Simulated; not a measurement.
# CsNiI3: a trial structure relaxed, part 3 of 3

Aim: relax CsNiI3 from this start, structure reported for this formula (P6_3/mmc, No. 194), and see where it ends.

DFT PBE, scalar-relativistic, plane waves, PAW. Earlier steps stand in the parts before.

## 5. Variant: xc r2scan, dispersion d3bj

Contents of input.yaml:

```yaml
crystal:
  lattice:
    - [8.2152665662, 0.0, 0.0]
    - [-4.1076332831, 7.1146295452, 0.0]
    - [0.0, 0.0, 6.8391746052]
  atoms:
    - { symbol: Cs, position: [0.3333333333, 0.6666666667, 0.75] }
    - { symbol: Cs, position: [0.6666666667, 0.3333333333, 0.25] }
    - { symbol: Ni, position: [0.0, 0.0, 0.0], spin: 1.42 }
    - { symbol: Ni, position: [0.0, 0.0, 0.5], spin: 1.42 }
    - { symbol: I, position: [0.1530560959, 0.3061121919, 0.25], spin: 0.15 }
    - { symbol: I, position: [0.8469439041, 0.1530560959, 0.75], spin: 0.15 }
    - { symbol: I, position: [0.6938878081, 0.8469439041, 0.25], spin: 0.15 }
    - { symbol: I, position: [0.8469439041, 0.6938878081, 0.75], spin: 0.15 }
    - { symbol: I, position: [0.1530560959, 0.8469439041, 0.25], spin: 0.15 }
    - { symbol: I, position: [0.3061121919, 0.1530560959, 0.75], spin: 0.15 }
basis:
  ecutwfc: 420
kpoints:
  mp_grid: { grid: [6, 6, 6] }
hamiltonian:
  xc: r2scan
  dispersion: d3bj
scf:
  occupations: { method: gaussian, width: 0.02 }
output:
  forces: true
  eigenvalues: true
  stress: true
magnetization:
  spin_polarized: true
```

Run with:

```console
$ dft run input.yaml --threads 1 --pin off --max-ram 2560MiB --backend cpu --events-out ev --progress --plain --runs-dir out
```

The program printed:

```text
Warning: basis.ecutwfc = 420 eV is below the records' recommended 500 eV, and the density's cutoff is lower with it unless basis.ecutrho_ratio is high enough to keep the records' density cutoff: compare with a run at a higher cutoff
Warning: the engine holds no damping parameters fitted to this dispersion correction and functional, so the run takes those fitted to r2scan beside the three-body term, which d3bj leaves out (hamiltonian.dispersion, under Limitations)
Warning: RAYON_NUM_THREADS=1 ignored (pool sized by the plan → 1); use --threads N
Engine: dft, aarch64-unknown-linux-gnu
Pseudopotentials: kind: paw
Pseudopotential: Cs, paw, valence charge 9, recommended cutoff 500 eV (meta_gga), Cs.paw
Pseudopotential: Ni, paw, valence charge 18, recommended cutoff 500 eV (meta_gga), Ni.paw
Pseudopotential: I, paw, valence charge 17, recommended cutoff 500 eV (meta_gga), I.paw
Functional definition: r2SCAN
  parameter k0 = 0.174
  parameter k1 = 0.065
  parameter a1 = 4.9479
  exchange = r2scan_x(k0 = k0, k1 = k1, a1 = a1)
  correlation = r2scan_c
Crystal: 10 atoms, lattice volume = 399.740 Å³
Basis set: ecut = 420 eV, 7805 PW (Γ), exchange–correlation on 240×240×192 points (64 copies of the dense FFT grid, shifted against one another)
Bands: 96, of which v1, the nominal top of the filled ones, is band 78 counted from 1 (77 counted from 0)
Symmetry: 24 space group operations
Space group: P63/mmc (ITA 194), of the structure as read, at distance tolerance 7.4e-5 Å
Magnetic group: BNS 194.263 (UNI 1493), of the structure as read, at distance tolerance 7.4e-5 Å
k-points: 28 of 216
Non-local potential: Cs, projectors of the file, l = 0: 3, l = 1: 2, l = 2: 2, l = 3: 2
Non-local potential: Ni, projectors of the file, l = 0: 3, l = 1: 2, l = 2: 3, l = 3: 1
Non-local potential: I, projectors of the file, l = 0: 2, l = 1: 2, l = 2: 2, l = 3: 2
PAW form: soft (Blöchl's): semilocal exchange-correlation on the pseudo side does not see the compensation charge
PAW frozen core: Cs, regenerated for the run's functional (the file was generated under x = pbe(κ = 0.804, μ = 0.2195149727645171), c = pbe(β = 0.06672455060314922))
PAW frozen core: Ni, regenerated for the run's functional (the file was generated under x = pbe(κ = 0.804, μ = 0.2195149727645171), c = pbe(β = 0.06672455060314922))
PAW frozen core: I, regenerated for the run's functional (the file was generated under x = pbe(κ = 0.804, μ = 0.2195149727645171), c = pbe(β = 0.06672455060314922))
PAW one-centre angular grid: Cs, 302 points (default); XC on 160 Gauss nodes
PAW one-centre angular grid: Ni, 590 points (default); XC on 160 Gauss nodes
PAW one-centre angular grid: I, 590 points (default); XC on 160 Gauss nodes
Initial density: superposition of atomic densities (chi_scale 0.1, normalization cell, long waves kept (reshape's long-wave potential 0.02 eV rms))
Starting moments: Σ|m| = 3.74 μB on 8 of 10 sites
Initial wavefunctions: pseudopotential atomic-orbital guess
Functional: x = r2scan, c = r2scan; τ floored in thin density (d = 2e-4 eV/Å³)
SCF iter   1: F=—  HF=-68240.220730 eV  |F-HF|=—  |Δ(HF+E_count)|=         —  Δρ=5.31e-2 (↑3.88e-2 ↓5.31e-2)  dr2=2.74e1  dr2_τ=2.92e-2  dr2_m=4.31e-1  M=3.986 μB ∫|m|=4.006 μB  β_m=1.00  ethr=3.10e-3  ⟨swp⟩=10.2  Hψ=22388  notcnv=0  defer=177
Mixer restart at iter 1: flushing history
preconditioner: auto → Kerker (q_TF=auto, 2.332 Å⁻¹)  [metal: Δε(μ)=0.022 eV  Ē_g=9.492 eV  σ=0.020 eV  W_gap=0.46  n_scr=70 (ndim 8)  ℏωp=16.2 eV  f_vac=0.090  D(μ)=1.28/eV (n_scr^D=0)]
spin=Collinear: Kerker preconditioning applied to the charge; magnetization (m = ρ↑ − ρ↓) channel mixes plain (no charge-response kernel on spin).
SCF iter   2: F=—  HF=-68240.881926 eV  |F-HF|=—  |Δ(HF+E_count)|=   6.61e-1  Δρ=1.94e-2 (↑1.94e-2 ↓1.46e-2)  dr2=4.89e0  dr2_τ=2.54e-2  dr2_m=3.20e-1  M=4.000 μB ∫|m|=4.232 μB  β_m=1.00  ethr=3.10e-3  ⟨swp⟩=4.0  Hψ=11028  notcnv=0  defer=694  κ⁻¹=1.0e0(r=1)
preconditioner: auto → Resta (q_TF=auto, 2.332 Å⁻¹)  ε∞=3.9  [insulator: Δε(μ)=0.568 eV  Ē_g=9.491 eV  σ=0.020 eV  W_gap=1.00  n_scr=70 (ndim 8)  ℏωp=16.2 eV  f_vac=0.093  D(μ)=0.00/eV (n_scr^D=0)  ε∞_Penn≈3.9]
spin=Collinear: Resta preconditioning applied to the charge; magnetization (m = ρ↑ − ρ↓) channel mixes plain (no charge-response kernel on spin).
SCF iter   3: F=—  HF=-68240.672220 eV  |F-HF|=—  |Δ(HF+E_count)|=   2.10e-1  Δρ=9.07e-3 (↑8.68e-3 ↓9.07e-3)  dr2=2.08e0  dr2_τ=4.10e-3  dr2_m=3.91e-3  M=4.000 μB ∫|m|=4.292 μB  β_m=1.00  ethr=3.10e-3  ⟨swp⟩=2.6  Hψ=6268  notcnv=0  defer=707  κ⁻¹=5.9e-2(r=2)
SCF iter   4: F=—  HF=-68240.747254 eV  |F-HF|=—  |Δ(HF+E_count)|=   7.50e-2  Δρ=4.16e-3 (↑4.16e-3 ↓3.53e-3)  dr2=5.04e-1  dr2_τ=1.00e-3  dr2_m=2.22e-3  M=4.000 μB ∫|m|=4.312 μB  β_m=1.00  ethr=1.33e-3  ⟨swp⟩=3.2  Hψ=7603  notcnv=0  defer=707  κ⁻¹=1.4e-2(r=3)
SCF iter   5: F=—  HF=-68240.826310 eV  |F-HF|=—  |Δ(HF+E_count)|=   7.91e-2  Δρ=3.59e-3 (↑1.89e-3 ↓3.59e-3)  dr2=1.56e-1  dr2_τ=5.50e-4  dr2_m=5.86e-3  M=4.000 μB ∫|m|=4.302 μB  β_m=1.00  ethr=3.23e-4  ⟨swp⟩=4.0  Hψ=10798  notcnv=0  defer=706  κ⁻¹=5.9e-4(r=4)
SCF iter   6: F=—  HF=-68240.941362 eV  |F-HF|=—  |Δ(HF+E_count)|=         —  Δρ=2.68e-3 (↑1.00e-3 ↓2.68e-3)  dr2=7.44e-2  dr2_τ=1.89e-4  dr2_m=5.41e-3  M=4.000 μB ∫|m|=4.280 μB  β_m=1.00  ethr=9.98e-5  ⟨swp⟩=3.2  Hψ=8183  notcnv=0  defer=702
Mixer restart at iter 6: flushing history
SCF iter   7: F=—  HF=-68240.943495 eV  |F-HF|=—  |Δ(HF+E_count)|=   2.13e-3  Δρ=9.78e-4 (↑9.51e-4 ↓9.78e-4)  dr2=3.02e-2  dr2_τ=7.39e-5  dr2_m=1.78e-5  M=4.000 μB ∫|m|=4.282 μB  β_m=1.00  ethr=4.77e-5  ⟨swp⟩=3.0  Hψ=6720  notcnv=0  defer=702  κ⁻¹=1.0e0(r=1)
SCF iter   8: F=—  HF=-68240.948588 eV  |F-HF|=—  |Δ(HF+E_count)|=   5.09e-3  Δρ=5.54e-4 (↑5.47e-4 ↓5.54e-4)  dr2=8.59e-3  dr2_τ=3.03e-5  dr2_m=5.99e-6  M=4.000 μB ∫|m|=4.284 μB  β_m=1.00  ethr=1.93e-5  ⟨swp⟩=2.7  Hψ=6827  notcnv=0  defer=702  κ⁻¹=9.7e-2(r=2)
SCF iter   9: F=—  HF=-68240.950410 eV  |F-HF|=—  |Δ(HF+E_count)|=   1.82e-3  Δρ=2.76e-4 (↑2.57e-4 ↓2.76e-4)  dr2=1.66e-3  dr2_τ=4.36e-6  dr2_m=1.47e-6  M=4.000 μB ∫|m|=4.286 μB  β_m=1.00  ethr=5.51e-6  ⟨swp⟩=2.4  Hψ=9196  notcnv=0  defer=702  κ⁻¹=6.2e-3(r=3)
SCF iter  10: F=—  HF=-68240.951385 eV  |F-HF|=—  |Δ(HF+E_count)|=   9.75e-4  Δρ=1.44e-4 (↑8.50e-5 ↓1.44e-4)  dr2=3.71e-4  dr2_τ=1.01e-6  dr2_m=7.22e-6  M=4.000 μB ∫|m|=4.286 μB  β_m=1.00  ethr=1.07e-6  ⟨swp⟩=2.0  Hψ=8820  notcnv=0  defer=702  κ⁻¹=1.4e-3(r=4)
SCF iter  11: F=—  HF=-68240.951477 eV  |F-HF|=—  |Δ(HF+E_count)|=   9.18e-5  Δρ=6.84e-5 (↑5.99e-5 ↓6.84e-5)  dr2=6.70e-5  dr2_τ=2.66e-7  dr2_m=8.17e-7  M=4.000 μB ∫|m|=4.287 μB  β_m=1.00  ethr=2.38e-7  ⟨swp⟩=2.0  Hψ=7159  notcnv=0  defer=702  κ⁻¹=5.3e-4(r=5)
SCF iter  12: F=—  HF=-68240.951530 eV  |F-HF|=—  |Δ(HF+E_count)|=   5.34e-5  Δρ=3.55e-5 (↑3.55e-5 ↓2.73e-5)  dr2=9.59e-6  dr2_τ=5.11e-8  dr2_m=2.59e-7  M=4.000 μB ∫|m|=4.287 μB  β_m=1.00  ethr=4.29e-8  ⟨swp⟩=2.0  Hψ=9744  notcnv=0  defer=702  κ⁻¹=2.3e-4(r=6)
SCF iter  13: F=—  HF=-68240.951551 eV  |F-HF|=—  |Δ(HF+E_count)|=   2.05e-5  Δρ=3.11e-5 (↑2.37e-5 ↓3.11e-5)  dr2=6.42e-6  dr2_τ=2.20e-8  dr2_m=1.07e-7  M=4.000 μB ∫|m|=4.287 μB  β_m=1.00  ethr=6.15e-9  ⟨swp⟩=2.0  Hψ=8647  notcnv=0  defer=702  κ⁻¹=1.1e-5(r=7)
SCF iter  14: F=—  HF=-68240.951559 eV  |F-HF|=—  |Δ(HF+E_count)|=   7.94e-6  Δρ=1.29e-5 (↑6.78e-6 ↓1.29e-5)  dr2=1.91e-6  dr2_τ=7.59e-9  dr2_m=1.68e-7  M=4.000 μB ∫|m|=4.287 μB  β_m=1.00  ethr=4.12e-9  ⟨swp⟩=2.0  Hψ=7473  notcnv=0  defer=702  κ⁻¹=7.2e-6(r=8)
SCF iter  15: F=—  HF=-68240.951559 eV  |F-HF|=—  |Δ(HF+E_count)|=   4.92e-7  Δρ=6.79e-6 (↑3.16e-6 ↓6.79e-6)  dr2=4.23e-7  dr2_τ=9.98e-10  dr2_m=2.02e-8  M=4.000 μB ∫|m|=4.286 μB  β_m=1.00  ethr=1.23e-9  ⟨swp⟩=2.0  Hψ=8291  notcnv=0  defer=702  κ⁻¹=3.1e-6(r=8)
SCF iter  16: F=—  HF=-68240.951559 eV  |F-HF|=—  |Δ(HF+E_count)|=   9.44e-8  Δρ=2.46e-6 (↑1.52e-6 ↓2.46e-6)  dr2=8.77e-8  dr2_τ=1.90e-10  dr2_m=2.94e-9  M=4.000 μB ∫|m|=4.287 μB  β_m=1.00  ethr=2.71e-10  ⟨swp⟩=2.0  Hψ=6787  notcnv=0  defer=702  κ⁻¹=2.1e-6(r=8)
SCF iter  17: F=—  HF=-68240.951560 eV  |F-HF|=—  |Δ(HF+E_count)|=   4.82e-8  Δρ=4.63e-6 (↑1.22e-6 ↓4.63e-6)  dr2=1.22e-7  dr2_τ=3.01e-10  dr2_m=1.18e-8  M=4.000 μB ∫|m|=4.287 μB  β_m=1.00  ethr=5.62e-11  ⟨swp⟩=2.0  Hψ=9745  notcnv=0  defer=702  κ⁻¹=2.3e-6(r=8)
SCF iter  18: F=-68240.951560 eV  HF=-68240.951560 eV  |F-HF|=9.17e-10  |Δ(HF+E_count)|=   7.80e-9  Δρ=4.43e-7 (↑4.43e-7 ↓3.45e-7)  dr2=2.09e-9  dr2_τ=2.17e-11  dr2_m=1.26e-10  M=4.000 μB ∫|m|=4.287 μB  ethr=5.62e-11  ⟨swp⟩=19.9  Hψ=30129  notcnv=0
SCF 1 converged in 18 iterations: F = -68240.951560 eV  dr2 = 2.09e-9
this state was not tested for a lower state beside it, because the mixer in use, unlike msr1, does not test its closes by its own steps (another_mixer; see scf.mixing.algorithm and scf.lower_state_search)
SCF converged after 18 iterations
Magnetization: 4.0000 μB (80.0000 up, 76.0000 down)
Absolute magnetization: 4.2849 μB (∫|ρ↑−ρ↓|, with the PAW one-centre terms)
Spin contamination: 0.0127 ħ² per cell (⟨S²⟩ above its minimum at these occupations)
Per-site moments (μB) at R_I (Å): [(0.005616966376424316, 1.6962809839619846), (0.005616966376424118, 1.6962809839619846), (1.4460252235569386, 1.1421508369515339), (1.4460252235569382, 1.1421508369515339), (0.11547773296612883, 1.142150836951534), (0.11547773296612864, 1.142150836951534), (0.11547773296612873, 1.142150836951534), (0.11547773296612894, 1.142150836951534), (0.11547773296612854, 1.142150836951534), (0.1154777329661288, 1.1421508369515339)]
Free energy (F): -68240.951560 eV
Harris-Foulkes:  -68240.951560 eV  (|F-HF|=9.17e-10)
Internal energy: -68240.951560 eV  (E = F + TS)
E sigma→0 (E₀):  -68240.951560 eV
Fermi energy:    5.586042 eV
--- Per-component energies (eV) ---
  E_band       = -3583.285308
  E_kinetic    = 1970.047446
  E_local      = -29031.889960  (includes V_loc(G=0)·N_el)
  E_nonlocal   = 811.698175
  E_hartree    = 13834.677560
  E_xc         = -1202.495774
  E_vxc        = -1337.281122  (∫ρ·V_xc dr)
  E_paw        = -42518.940360  (= ΣΔE_a)
  E_vpaw       = -3743.415655  (= ΣTr[D̂ρ^β])
  E_aug_tail   = 0.000988  (compensation charges beyond the density's cutoff)
  E_vtau       = 78.199468  (kinetic-family band-sum trace: ∫τ·v_τ [+ j·A + Jᵃ·Aᵃ] dr)
  E_ewald      = -12102.735271
  E_disp       = -1.252303  (pairwise vdW)
  E_core_change = -0.062061  (= ΣΔE_core)
  E_smearing   = -0.000000  (= −TS)
  E_closure    = -0.000000  (closes the sum)
  Σ components = -68240.951560   (vs F -68240.951560, Δ=0.00e0)
--- Forces (eV/Å), atoms counted from 1 ---
  atom   1  Cs     0.00000000     0.00000000     0.00000000
  atom   2  Cs     0.00000000    -0.00000000    -0.00000000
  atom   3  Ni     0.00000000     0.00000000     0.00000000
  atom   4  Ni     0.00000000     0.00000000     0.00000000
  atom   5  I      0.00000000     0.11892564     0.00000000
  atom   6  I     -0.10299263     0.05946282     0.00000000
  atom   7  I     -0.10299263    -0.05946282    -0.00000000
  atom   8  I      0.00000000    -0.11892564    -0.00000000
  atom   9  I      0.10299263    -0.05946282    -0.00000000
  atom  10  I      0.10299263     0.05946282     0.00000000
  max |Σ_I F_I| component: 5.55e-17 eV/Å
--- Stress (GPa, compression-positive) ---
       -0.571588       0.000000      -0.000000
        0.000000      -0.571588      -0.000000
       -0.000000      -0.000000      -0.730865
  P = ⅓ Tr σ = -0.6247 GPa (-6.247 kbar)
--- Band table (eV; the first three rows and the last of 56) ---
  k-point 0 ↑: bands = ["-103.2966", "-103.2965", "-62.2158", "-62.2140", "-62.1927", "-62.1927", "-62.1925", "-62.1925", "-40.0843", "-40.0834", "-40.0834", "-40.0834", "-40.0832", "-40.0832", "-40.0829", "-40.0822", "-40.0811", "-40.0811", "-40.0807", "-40.0807", "-40.0099", "-40.0099", "-40.0099", "-40.0099", "-40.0079", "-40.0078", "-39.9984", "-39.9982", "-39.9982", "-39.9976", "-39.9976", "-39.9971", "-39.9799", "-39.9799", "-39.9795", "-39.9795", "-39.9795", "-39.9795", "-16.6898", "-16.6864", "-7.9753", "-7.2871", "-7.2058", "-7.2058", "-6.9545", "-6.9545", "-3.2141", "-3.1845", "-3.1845", "-3.1641", "-3.1333", "-3.1333", "0.2291", "0.6334", "0.9904", "0.9904", "1.0669", "1.0669", "1.3389", "1.9309", "1.9309", "2.2296", "2.2296", "2.4902", "2.5460", "2.5460", "2.5552", "2.5552", "2.8914", "3.4508", "3.4508", "3.7944", "4.1486", "4.2059", "4.2059", "4.3657", "4.3657", "4.6119", "4.9438", "4.9438", "8.2252", "8.7420", "9.7468", "9.8204", "10.0152", "10.0152", "10.2201", "10.4425", "10.4425", "10.9779", "10.9779", "11.6956", "11.6956", "12.3807", "12.7418", "12.7418"]
  k-point 1 ↑: bands = ["-103.2966", "-103.2965", "-62.2157", "-62.2141", "-62.1927", "-62.1927", "-62.1925", "-62.1925", "-40.0843", "-40.0835", "-40.0834", "-40.0834", "-40.0832", "-40.0832", "-40.0829", "-40.0823", "-40.0810", "-40.0810", "-40.0808", "-40.0808", "-40.0099", "-40.0099", "-40.0099", "-40.0099", "-40.0079", "-40.0078", "-39.9983", "-39.9982", "-39.9982", "-39.9977", "-39.9977", "-39.9972", "-39.9799", "-39.9799", "-39.9795", "-39.9795", "-39.9795", "-39.9795", "-16.6895", "-16.6866", "-7.9363", "-7.3425", "-7.1888", "-7.1888", "-6.9711", "-6.9711", "-3.2047", "-3.1844", "-3.1844", "-3.1668", "-3.1395", "-3.1395", "0.2873", "0.6623", "1.0018", "1.0018", "1.0602", "1.0602", "1.3860", "1.7676", "1.7676", "2.2517", "2.2517", "2.4528", "2.4777", "2.4777", "2.7658", "2.7658", "2.9301", "3.5154", "3.5154", "3.8414", "3.9177", "4.2340", "4.2340", "4.4151", "4.4151", "4.5472", "4.8855", "4.8855", "8.1085", "8.9826", "9.7670", "9.9738", "9.9738", "10.0775", "10.0775", "10.1667", "10.3102", "11.2460", "11.3771", "11.3771", "11.8797", "11.8797", "12.2700", "12.2700"]
  k-point 2 ↑: bands = ["-103.2966", "-103.2965", "-62.2154", "-62.2144", "-62.1926", "-62.1926", "-62.1926", "-62.1926", "-40.0841", "-40.0837", "-40.0834", "-40.0834", "-40.0833", "-40.0833", "-40.0827", "-40.0824", "-40.0810", "-40.0810", "-40.0808", "-40.0808", "-40.0099", "-40.0099", "-40.0099", "-40.0099", "-40.0079", "-40.0079", "-39.9981", "-39.9981", "-39.9980", "-39.9978", "-39.9978", "-39.9974", "-39.9799", "-39.9799", "-39.9795", "-39.9795", "-39.9795", "-39.9795", "-16.6888", "-16.6871", "-7.8256", "-7.4852", "-7.1425", "-7.1425", "-7.0166", "-7.0166", "-3.1881", "-3.1814", "-3.1814", "-3.1723", "-3.1548", "-3.1548", "0.4358", "0.6877", "1.0227", "1.0227", "1.0463", "1.0463", "1.5650", "1.6652", "1.6652", "1.9539", "1.9539", "2.2812", "2.7579", "2.7579", "2.8690", "2.8690", "3.0349", "3.4847", "3.7516", "3.7516", "3.9743", "4.2917", "4.2917", "4.3794", "4.4515", "4.4515", "4.7369", "4.7369", "8.0961", "9.0503", "9.6868", "9.6868", "9.8719", "10.1856", "10.1856", "10.3802", "10.7423", "10.8042", "11.2355", "11.2355", "11.3597", "11.3597", "12.4514", "12.4751"]
  k-point 27 ↓: bands = ["-100.7044", "-100.7044", "-59.7267", "-59.7267", "-59.7074", "-59.7074", "-59.7074", "-59.7074", "-40.0501", "-40.0501", "-40.0496", "-40.0496", "-40.0496", "-40.0496", "-40.0441", "-40.0441", "-40.0427", "-40.0427", "-40.0426", "-40.0426", "-39.9847", "-39.9847", "-39.9845", "-39.9845", "-39.9828", "-39.9828", "-39.9748", "-39.9748", "-39.9748", "-39.9748", "-39.9746", "-39.9746", "-39.9620", "-39.9620", "-39.9616", "-39.9616", "-39.9616", "-39.9616", "-16.6850", "-16.6850", "-7.4434", "-7.4434", "-6.9973", "-6.9973", "-6.8948", "-6.8948", "-3.1628", "-3.1628", "-3.1220", "-3.1220", "-3.1196", "-3.1196", "1.0271", "1.0271", "1.8909", "1.8909", "1.9449", "1.9449", "2.3443", "2.3443", "2.8419", "2.8419", "3.0294", "3.0294", "3.4376", "3.4376", "3.5898", "3.5898", "3.7745", "3.7745", "3.9704", "3.9704", "3.9790", "3.9790", "4.2652", "4.2652", "6.3561", "6.3561", "6.4208", "6.4208", "9.5250", "9.5250", "10.5272", "10.5272", "11.0137", "11.0137", "11.0169", "11.0169", "11.0537", "11.0537", "12.1049", "12.1049", "12.1134", "12.1134", "12.1343", "12.1343"]
```

Wall time 6 min (1 thread of Arm Neoverse V2, shared host); peak memory 2 GiB.

| run | ending | energy change | pressure (GPa) | gap (eV) | abs. moment (μB) | force (eV/Å) | cycles | time |
| --- | --- | --- | --- | --- | --- | --- | --- | --- |
| step 4 | converged | - | 0.0 | 0.50 | 4.18 | 0.01 | - | 6.6 min |
| variant | converged | not comparable | -0.6 | 1.28 | 4.28 | 0.12 | 18 | 6 min |

After a change of functional the difference of the totals has no physical meaning; the pressure goes from 0.0 to -0.6 GPa, the gap on the mesh goes from 0.50 to 1.28 eV, the absolute moment goes from 4.18 to 4.28 μB and the largest force goes from 0.01 to 0.12 eV/Å. The dispersion term changed too. The cutoff is under what these potentials recommend, as the log warns, so basis error is mixed in.

## 6. Results

What follows sums up all 3 parts. Changes of volume or cell count from the first structure of part 1.

Formation energies count from the elements, computed with the same settings in runs not shown here.

| quantity | value |
| --- | --- |
| cell | a = 8.215 Å, b = 8.215 Å, c = 6.839 Å, α = 90.00°, β = 90.00°, γ = 120.00° |
| space group | P6_3/mmc (No. 194) |
| volume | 39.97 Å³/atom |
| gap on the mesh | 0.50 eV |
| formation energy from the elements | -0.686 eV/atom |
| largest moment | 1.29 μB |

What this shows: The space group stayed P6_3/mmc, and from the first guess the volume went from 36.41 to 39.97 Å³/atom. With -0.69 eV/atom it lies under the elements, which doesn't yet make it stable against other compounds of them. These runs have no spin-orbit coupling; with I it would split and shift bands.

These are semilocal Kohn-Sham gaps, which aren't the measured quantity. Such gaps usually fall short of the measured ones; spin-orbit coupling, left out here, narrows gaps with I, so the two errors partly cancel.
